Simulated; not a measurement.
# MnSiSe3: what a guessed cell relaxes into, part 2 of 3

Where does this trial cell of MnSiSe3 go when cell and atoms are let free?

DFT PBE, scalar-relativistic, plane waves, PAW. Earlier steps stand in the parts before.

### Step 4. Relaxation on the finer mesh

The end of the coarse run is made exact in the group found at a tolerance of 0.06 Å and reduced to its primitive cell.

File input.yaml:

```yaml
crystal:
  lattice:
    - [4.8222022901, 0.0, 0.0]
    - [0.0, 4.8222022901, 0.0]
    - [0.0, 0.0, 4.8222022901]
  atoms:
    - { symbol: Mn, position: [0.0, 0.0, 0.0], spin: 3.5 }
    - { symbol: Si, position: [0.5, 0.5, 0.5], spin: 0.19 }
    - { symbol: Se, position: [0.0, 0.0, 0.5] }
    - { symbol: Se, position: [0.0, 0.5, 0.0] }
    - { symbol: Se, position: [0.5, 0.0, 0.0] }
basis:
  ecutwfc: 420
kpoints:
  mp_grid: { grid: [8, 8, 8] }
hamiltonian:
  xc: pbe
scf:
  occupations: { method: gaussian, width: 0.1 }
output:
  forces: true
  stress: true
  eigenvalues: true
  populations: true
  write_density: true
  write_potential: true
  elf: true
  volumetric_format: npy
magnetization:
  spin_polarized: true
relax:
  adjacent_minimum: "off"
  f_tol: 0.01
  max_steps: 80
  cell: { stress_tol: 0.05 }
```

Started as:

```console
$ dft run input.yaml --threads 1 --pin off --max-ram 2560MiB --backend cpu --events-out ev --progress --plain --runs-dir out
```

The program printed:

```text
Warning: RAYON_NUM_THREADS=1 ignored (pool sized by the plan → 1); use --threads N
Engine: dft, x86_64-unknown-linux-gnu
Pseudopotentials: kind: paw
Pseudopotential: Mn, paw, valence charge 15, recommended cutoff 420 eV (normal), Mn.paw
Pseudopotential: Si, paw, valence charge 4, recommended cutoff 420 eV (normal), Si.paw
Pseudopotential: Se, paw, valence charge 16, recommended cutoff 420 eV (normal), Se.paw
Functional definition: PBE
  parameter kappa = 0.804
  parameter beta = 0.06672455060314922
  exchange = pbe_x(kappa = kappa, mu = beta*pi^2/3)
  correlation = pbe_c(beta = beta)
Crystal: 5 atoms, lattice volume = 112.134 Å³
Basis set: ecut = 420 eV, 2109 PW (Γ), exchange–correlation on 72×72×72 points (8 copies of the dense FFT grid, shifted against one another)
Bands: 43, of which v1, the nominal top of the filled ones, is band 34 counted from 1 (33 counted from 0)
Symmetry: 48 space group operations
Space group: Pm-3m (ITA 221), of the structure as read, at distance tolerance 4.8e-5 Å
Magnetic group: BNS 221.92 (UNI 1594), of the structure as read, at distance tolerance 4.8e-5 Å
k-points: 35 of 512
Non-local potential: Mn, projectors of the file, l = 0: 3, l = 1: 2, l = 2: 3, l = 3: 1
Non-local potential: Si, projectors of the file, l = 0: 2, l = 1: 2, l = 2: 2
Non-local potential: Se, projectors of the file, l = 0: 2, l = 1: 2, l = 2: 3, l = 3: 1
PAW form: soft (Blöchl's): semilocal exchange-correlation on the pseudo side does not see the compensation charge
PAW one-centre angular grid: Mn, 590 points (default); XC on 64 Gauss nodes
PAW one-centre angular grid: Si, 110 points (default); XC on 64 Gauss nodes
PAW one-centre angular grid: Se, 590 points (default); XC on 64 Gauss nodes
Initial density: superposition of atomic densities (chi_scale 0.1, normalization cell, long waves kept (reshape's long-wave potential 0.01 eV rms))
Starting moments: Σ|m| = 3.69 μB on 2 of 5 sites
Initial wavefunctions: pseudopotential atomic-orbital guess
Functional: x = pbe(κ = 0.804, μ = 0.2195149727645171), c = pbe(β = 0.06672455060314922)
SCF iter   1: F=—  HF=-20939.404481 eV  |F-HF|=—  |Δ(HF+E_count)|=         —  Δρ=4.79e-2 (↑4.79e-2 ↓2.75e-2)  dr2=1.04e1  dr2_m=1.90e-1  M=3.923 μB ∫|m|=4.009 μB  β_m=0.30  ethr=3.10e-3  ⟨swp⟩=6.6  Hψ=11330  notcnv=0  defer=14
Mixer restart at iter 1: flushing history
preconditioner: auto → Kerker (q_TF=auto, 2.504 Å⁻¹)  [metal: Δε(μ)=0.018 eV  Ē_g=8.386 eV  σ=0.100 eV  W_gap=0.10  n_scr=26 (ndim 8)  ℏωp=18.9 eV  f_vac=0.000  D(μ)=2.01/eV (n_scr^D=6)]
spin=Collinear: Kerker preconditioning applied to the charge; magnetization (m = ρ↑ − ρ↓) channel mixes plain (no charge-response kernel on spin).
SCF iter   2: F=—  HF=-20940.390263 eV  |F-HF|=—  |Δ(HF+E_count)|=   9.86e-1  Δρ=2.11e-2 (↑2.11e-2 ↓1.69e-2)  dr2=4.27e0  dr2_m=4.27e-2  M=3.889 μB ∫|m|=4.004 μB  β_m=0.43  ethr=3.10e-3  ⟨swp⟩=2.9  Hψ=6526  notcnv=0  defer=199
SCF iter   3: F=—  HF=-20940.444485 eV  |F-HF|=—  |Δ(HF+E_count)|=   5.42e-2  Δρ=1.08e-2 (↑9.64e-3 ↓1.08e-2)  dr2=1.77e0  dr2_m=6.78e-3  M=3.866 μB ∫|m|=4.015 μB  β_m=0.62  ethr=3.10e-3  ⟨swp⟩=2.7  Hψ=4410  notcnv=0  defer=194
SCF iter   4: F=—  HF=-20939.623612 eV  |F-HF|=—  |Δ(HF+E_count)|=   8.21e-1  Δρ=1.34e-2 (↑1.34e-2 ↓7.05e-3)  dr2=3.97e-1  dr2_m=1.23e-2  M=3.832 μB ∫|m|=4.032 μB  β_m=0.81  ethr=2.64e-3  ⟨swp⟩=3.0  Hψ=5080  notcnv=0  defer=203
SCF iter   5: F=—  HF=-20939.999647 eV  |F-HF|=—  |Δ(HF+E_count)|=   3.76e-1  Δρ=3.49e-3 (↑1.64e-3 ↓3.49e-3)  dr2=2.79e-2  dr2_m=1.60e-3  M=3.857 μB ∫|m|=4.060 μB  β_m=0.90  ethr=5.93e-4  ⟨swp⟩=2.8  Hψ=4778  notcnv=0  defer=193
SCF iter   6: F=—  HF=-20940.021623 eV  |F-HF|=—  |Δ(HF+E_count)|=         —  Δρ=2.00e-3 (↑7.22e-4 ↓2.00e-3)  dr2=8.10e-3  dr2_m=1.08e-3  M=3.872 μB ∫|m|=4.095 μB  β_m=0.90  ethr=4.16e-5  ⟨swp⟩=2.0  Hψ=4059  notcnv=0  defer=193
Mixer restart at iter 6: flushing history
SCF iter   7: F=—  HF=-20940.026247 eV  |F-HF|=—  |Δ(HF+E_count)|=   4.62e-3  Δρ=1.89e-3 (↑1.89e-3 ↓6.05e-4)  dr2=2.32e-3  dr2_m=1.28e-3  M=3.878 μB ∫|m|=4.110 μB  β_m=0.95  ethr=1.21e-5  ⟨swp⟩=2.0  Hψ=5204  notcnv=0  defer=193
SCF iter   8: F=—  HF=-20940.025793 eV  |F-HF|=—  |Δ(HF+E_count)|=   4.54e-4  Δρ=1.22e-3 (↑1.22e-3 ↓7.30e-4)  dr2=4.58e-3  dr2_m=9.15e-5  M=3.869 μB ∫|m|=4.105 μB  β_m=0.79  ethr=3.46e-6  ⟨swp⟩=2.1  Hψ=5948  notcnv=0  defer=193
SCF iter   9: F=—  HF=-20940.024741 eV  |F-HF|=—  |Δ(HF+E_count)|=   1.05e-3  Δρ=3.41e-4 (↑2.62e-4 ↓3.41e-4)  dr2=3.28e-4  dr2_m=4.50e-6  M=3.873 μB ∫|m|=4.111 μB  β_m=0.89  ethr=3.46e-6  ⟨swp⟩=2.0  Hψ=5778  notcnv=0  defer=193
SCF iter  10: F=—  HF=-20940.025035 eV  |F-HF|=—  |Δ(HF+E_count)|=   2.94e-4  Δρ=9.49e-5 (↑9.49e-5 ↓5.28e-5)  dr2=2.16e-5  dr2_m=5.67e-7  M=3.873 μB ∫|m|=4.109 μB  β_m=0.95  ethr=4.90e-7  ⟨swp⟩=2.0  Hψ=4436  notcnv=0  defer=191
SCF iter  11: F=—  HF=-20940.025056 eV  |F-HF|=—  |Δ(HF+E_count)|=   2.06e-5  Δρ=2.08e-5 (↑2.08e-5 ↓1.74e-5)  dr2=2.85e-6  dr2_m=1.09e-8  M=3.872 μB ∫|m|=4.108 μB  β_m=0.82  ethr=3.22e-8  ⟨swp⟩=2.0  Hψ=5192  notcnv=0  defer=191
SCF iter  12: F=—  HF=-20940.025055 eV  |F-HF|=—  |Δ(HF+E_count)|=   4.09e-7  Δρ=1.40e-5 (↑6.38e-6 ↓1.40e-5)  dr2=5.29e-7  dr2_m=6.60e-8  M=3.872 μB ∫|m|=4.108 μB  β_m=0.91  ethr=4.25e-9  ⟨swp⟩=2.0  Hψ=5126  notcnv=0  defer=191
SCF iter  13: F=—  HF=-20940.025055 eV  |F-HF|=—  |Δ(HF+E_count)|=   2.78e-7  Δρ=4.06e-6 (↑4.06e-6 ↓2.35e-6)  dr2=7.24e-8  dr2_m=1.34e-9  M=3.872 μB ∫|m|=4.108 μB  β_m=0.96  ethr=7.90e-10  ⟨swp⟩=2.0  Hψ=3822  notcnv=0  defer=191
SCF iter  14: F=-20940.025055 eV  HF=-20940.025055 eV  |F-HF|=6.28e-9  |Δ(HF+E_count)|=   1.79e-8  Δρ=2.72e-6 (↑2.72e-6 ↓1.16e-6)  dr2=1.27e-8  dr2_m=9.19e-10  M=3.872 μB ∫|m|=4.108 μB  ethr=1.08e-10  ⟨swp⟩=12.5  Hψ=20345  notcnv=0
SCF 1 converged in 14 iterations: F = -20940.025055 eV  dr2 = 1.27e-8
relax step   1: F+E_penalty+E_count = -20940.02505542 eV  Δ(F+E_penalty+E_count) = +0.000e0 eV  max|allowed force component| = 6.837e-31 eV/Å  Δτ_max = 0.0000 Å  P = +0.116 GPa  Ω = 112.134 Å³  (14 SCF iters, dr2 threshold 1.00e-7 eV, accepted)
[... 17 lines left out ...]
relax step   2: F+E_penalty+E_count = -20940.02511272 eV  Δ(F+E_penalty+E_count) = -5.730e-5 eV  max|allowed force component| = 1.543e-30 eV/Å  Δτ_max = 0.0000 Å  P = +0.025 GPa  Ω = 112.310 Å³  energy of the carried Pulay correction = -2.018e-5 eV  (9 SCF iters, dr2 threshold 3.37e-8 eV, accepted)
[... 14 lines left out ...]
relax step   3: F+E_penalty+E_count = -20940.02512905 eV  Δ(F+E_penalty+E_count) = -1.633e-5 eV  max|allowed force component| = 3.312e-31 eV/Å  Δτ_max = 0.0000 Å  P = +0.025 GPa  Ω = 112.310 Å³  stress off target by 2.53e-2 GPa  SCF on the basis re-selected at this cell (its energy is not comparable with the rows above)  (8 SCF iters)
basis re-selected at this cell: Δ(F+E_penalty+E_count) = -1.633e-5 eV, ΔP = +0.000 GPa vs the last step (what re-selecting the basis moved, of the pressure what is left beyond the Pulay correction that the steps carried, after the strain that the cell walked since its last selection, with what the two solves' SCF thresholds leave and, on support functions, any second-order correction that the steps lacked; it is no measure of the basis error at this ecutwfc). This SCF's stress stands 2.53e-2 GPa from its target on what of the cell is left free (relax.cell.stress_tol is 5.00e-2 GPa) and its largest allowed force component is 3.31e-31 eV/Å (relax.f_tol is 1.00e-2 eV/Å): within both
SCF converged after 8 iterations
Magnetization: 3.8735 μB (35.4367 up, 31.5633 down)
Absolute magnetization: 4.1138 μB (∫|ρ↑−ρ↓|, with the PAW one-centre terms)
Spin contamination: 0.1267 ħ² per cell (⟨S²⟩ above its minimum at these occupations)
Per-site moments (μB) at R_I (Å): [(3.2270472225650537, 0.9950988934503358), (0.1896965970177029, 1.4072823510199244), (0.013387118528068134, 0.9950988934503358), (0.013387118528068502, 0.9950988934503358), (0.013387118528066656, 0.9950988934503358)]
Free energy (F): -20940.025129 eV
Harris-Foulkes:  -20940.025129 eV  (|F-HF|=1.09e-11)
Internal energy: -20940.012813 eV  (E = F + TS)
E sigma→0 (E₀):  -20940.018971 eV
Entropy (-TS):   -0.012316 eV (-2.463 meV/atom)
Fermi energy:    8.307342 eV
--- Per-component energies (eV) ---
  E_band       = -1465.376444
  E_kinetic    = 690.263982
  E_local      = -11086.490570  (includes V_loc(G=0)·N_el)
  E_nonlocal   = -1514.448611
  E_hartree    = 5286.761996
  E_xc         = -477.019455
  E_vxc        = -480.669059  (∫ρ·V_xc dr)
  E_paw        = -7548.161008  (= ΣΔE_a)
  E_vpaw       = 352.445544  (= ΣTr[D̂ρ^β])
  E_aug_tail   = -0.001556  (compensation charges beyond the density's cutoff)
  E_ewald      = -6290.917592
  E_smearing   = -0.012316  (= −TS)
  E_closure    = 0.000000  (closes the sum)
  Σ components = -20940.025129   (vs F -20940.025129, Δ=0.00e0)
--- Forces (eV/Å), atoms counted from 1 ---
  atom   1  Mn    -0.00000000    -0.00000000     0.00000000
  atom   2  Si     0.00000000    -0.00000000     0.00000000
  atom   3  Se    -0.00000000    -0.00000000     0.00000000
  atom   4  Se     0.00000000    -0.00000000     0.00000000
  atom   5  Se     0.00000000    -0.00000000    -0.00000000
  max |Σ_I F_I| component: 5.03e-31 eV/Å
--- Stress (GPa, compression-positive) ---
        0.025281      -0.000000       0.000000
       -0.000000       0.025281      -0.000000
        0.000000      -0.000000       0.025281
  P = ⅓ Tr σ = 0.0253 GPa (0.253 kbar)
--- Band table (eV; the first three rows and the last of 70) ---
  k-point 0 ↑: bands = ["-72.9809", "-41.7395", "-41.7395", "-41.7395", "-39.2573", "-39.2560", "-39.2560", "-39.2446", "-39.2446", "-39.2446", "-39.2406", "-39.2406", "-39.2406", "-39.2405", "-39.2405", "-39.2401", "-39.2401", "-39.2401", "-39.2387", "-5.8842", "-3.8293", "-3.8293", "1.7045", "3.5532", "3.5532", "3.5532", "5.4523", "5.4523", "5.4523", "6.4898", "6.4898", "7.3263", "7.3263", "7.3263", "7.4789", "7.4789", "7.4789", "10.8842", "10.8842", "10.8842", "11.7479", "13.0180", "13.0180"]
[... 3 lines left out ...]
--- Relaxed structure (2 steps of the walk, 2 accepted, 1 SCFs on fresh bases) ---
  F+E_penalty+E_count = -20940.02512905 eV   max|allowed force component| = 3.312e-31 eV/Å   (the final SCF, on the basis selected at the relaxed cell)
  cell:  # Å, volume = 112.3096 Å³
    - [4.824721907637992, -3.611118645726067e-35, 8.024708101613482e-36]
    - [-3.611118645726067e-35, 4.824721907637992, 0.0]
    - [1.6049416203226965e-35, 0.0, 4.824721907637992]
  atoms:
    - { symbol: Mn, position: [9.880693817252112e-38, -9.100639042205893e-39, -2.2101551959642887e-38] }
    - { symbol: Si, position: [0.5, 0.5, 0.5] }
    - { symbol: Se, position: [-5.200365166974921e-39, 3.900273875231097e-39, 0.5] }
    - { symbol: Se, position: [-5.200365166974587e-39, 0.5, 1.690118679266809e-38] }
    - { symbol: Se, position: [0.5, 1.3650958563308792e-38, 1.6901186792668076e-38] }
--- Löwdin populations: 5 sites ---
  site symbol       q [e]    m [muB]
     0     Mn     14.1965     3.4358
     1     Si      3.6927     0.2763
     2     Se     16.2953     0.0442
     3     Se     16.2953     0.0442
     4     Se     16.2953     0.0442
  spilling = 0.003355 (of n_electrons = 67.000000)
```

Wall time 2.9 min (1 thread of Intel Xeon at 2.50GHz (Skylake/Cascade Lake), shared host); peak memory 0.62 GiB.

The steps of the relaxation:

```
step  energy from step 1 (eV/cell)  largest force component (eV/Å)  pressure (GPa)  volume (Å³)
   1                        0.0000                          0.0000            0.12       112.13
   2                       -0.0001                          0.0000            0.03       112.31
   3                       -0.0001                          0.0000            0.03       112.31
```

Step 1 is the start. Step 3 repeats the geometry before it on a plane-wave basis chosen anew for that cell, so its energy need not be comparable with the rows above.

|  | before | after | change |
| --- | --- | --- | --- |
| a (Å) | 4.822 | 4.825 | +0.1 % |
| b (Å) | 4.822 | 4.825 | +0.1 % |
| c (Å) | 4.822 | 4.825 | +0.1 % |
| volume (Å³/atom) | 22.43 | 22.46 | +0.2 % |
| shortest distance (Å) | 2.411 | 2.412 | +0.1 % |
| space group (0.01 Å) | Pm-3m | Pm-3m | same |

The run keeps the 48 symmetry operations of the start, so it could not have lowered the symmetry.

Site by site:

```
atom  moment in the atom's sphere (μB)  Löwdin electrons
 Mn1                              3.23             14.20
 Si2                              0.19              3.69
 Se3                              0.01             16.30
 Se4                              0.01             16.30
 Se5                              0.01             16.30
```

The Löwdin counts miss 0.22 of the 67 electrons, which the atomic orbitals do not span, so they are no charges.

Density in a lattice plane of the grid's cell (edges 4.82 and 4.82 Å, at 0.000 of the third edge), which holds Mn and Se.

Values in e/Å³, 12 rows by 12 columns:
```
11.58  4.88  0.65  0.39  0.82  4.15 10.84  4.15  0.82  0.39  0.65  4.88
 1.16  0.65  0.26  0.22  0.38  0.71  0.99  0.71  0.38  0.22  0.26  0.65
 0.51  0.39  0.22  0.14  0.16  0.23  0.27  0.23  0.16  0.14  0.22  0.39
 1.25  0.82  0.38  0.16  0.09  0.08  0.08  0.08  0.09  0.16  0.38  0.82
12.78  4.15  0.71  0.23  0.08  0.04  0.04  0.04  0.08  0.23  0.71  4.15
41.56 10.84  0.99  0.27  0.08  0.04  0.03  0.04  0.08  0.27  0.99 10.84
12.78  4.15  0.71  0.23  0.08  0.04  0.04  0.04  0.08  0.23  0.71  4.15
 1.25  0.82  0.38  0.16  0.09  0.08  0.08  0.08  0.09  0.16  0.38  0.82
 0.51  0.39  0.22  0.14  0.16  0.23  0.27  0.23  0.16  0.14  0.22  0.39
 1.16  0.65  0.26  0.22  0.38  0.71  0.99  0.71  0.38  0.22  0.26  0.65
11.58  4.88  0.65  0.39  0.82  4.15 10.84  4.15  0.82  0.39  0.65  4.88
28.53 11.58  1.16  0.51  1.25 12.78 41.56 12.78  1.25  0.51  1.16 11.58
```
Columns run along the first of these edges and rows up along the second, over one cell in 12 and 12 even steps from the bottom left corner. Atoms in the plane (fractional): Mn at (0.00, 1.00), Se at (1.00, 0.50), Se at (0.50, 0.00).

ELF in the same plane.

Ten even steps from ' ' (0.03) to '@' (0.91):
```
@@%%##==::::++##%%##++--::--++##%%##++::::==##%%
##**++--..::==##%%%%##******##%%%%##==::..--++**
----::......--**##%%%%%%%%%%%%%%##**--......::--
............::==**##%%%%%%%%%%##**==::..........
++++====--::..::--++**######**++--::..::--====++
%%%%####++==::....::--======--::....::==++####%%
%%%%%%%%##**==::..  ..........  ..::==**##%%%%%%
****##%%%%##**--..              ..--**##%%%%##**
::--++##%%%%##++::              ::++##%%%%##++--
..::==##%%%%##++::              ::++##%%%%##==::
::--++##%%%%##++::              ::++##%%%%##++--
****##%%%%##**--..              ..--**##%%%%##**
%%%%%%%%##**==::..  ..........  ..::==**##%%%%%%
%%%%####++==::....::--======--::....::==++####%%
++++====--::..::--++**######**++--::..::--====++
............::==**##%%%%%%%%%%##**==::..........
----::......--**##%%%%%%%%%%%%%%##**--......::--
##**++--..::==##%%%%##******##%%%%##==::..--++**
@@%%##==::::++##%%##++--::--++##%%##++::::==##%%
@@@@%%++::::++##%%##==::..::==##%%##++::::++%%@@
```
Columns run along the first of these edges and rows up along the second, over one cell in 24 and 20 even steps from the bottom left corner. Atoms in the plane (fractional): Mn at (0.00, 1.00), Se at (1.00, 0.50), Se at (0.50, 0.00).

Both are smooth fields of the valence electrons: close to the nuclei they are not physical.

Spin density (up less down) in a lattice plane of the grid's cell (edges 4.82 and 4.82 Å, at 0.000 of the third edge), which holds Mn and Se.

Ten even steps from ' ' (-0.03 e/Å³) to '@' (7.02 e/Å³):
```
**++::                                      ::++
::::..                                      ..::
                                                
                                                
                                                
                                                
                                                
                                                
                                                
                                                
                                                
                                                
                                                
                                                
                                                
                                                
                                                
::::..                                      ..::
**++::                                      ::++
@@##--..                                  ..--##
```
Columns run along the first of these edges and rows up along the second, over one cell in 24 and 20 even steps from the bottom left corner. Atoms in the plane (fractional): Mn at (0.00, 1.00), Se at (1.00, 0.50), Se at (0.50, 0.00).

Maxima of ELF outside the ion cores: 0.87 in the shell around Si, 0.8 Å from Si; 0.80 in the shell around Se, 0.8 Å from Se.

(Part 2 of 3 ends here.)
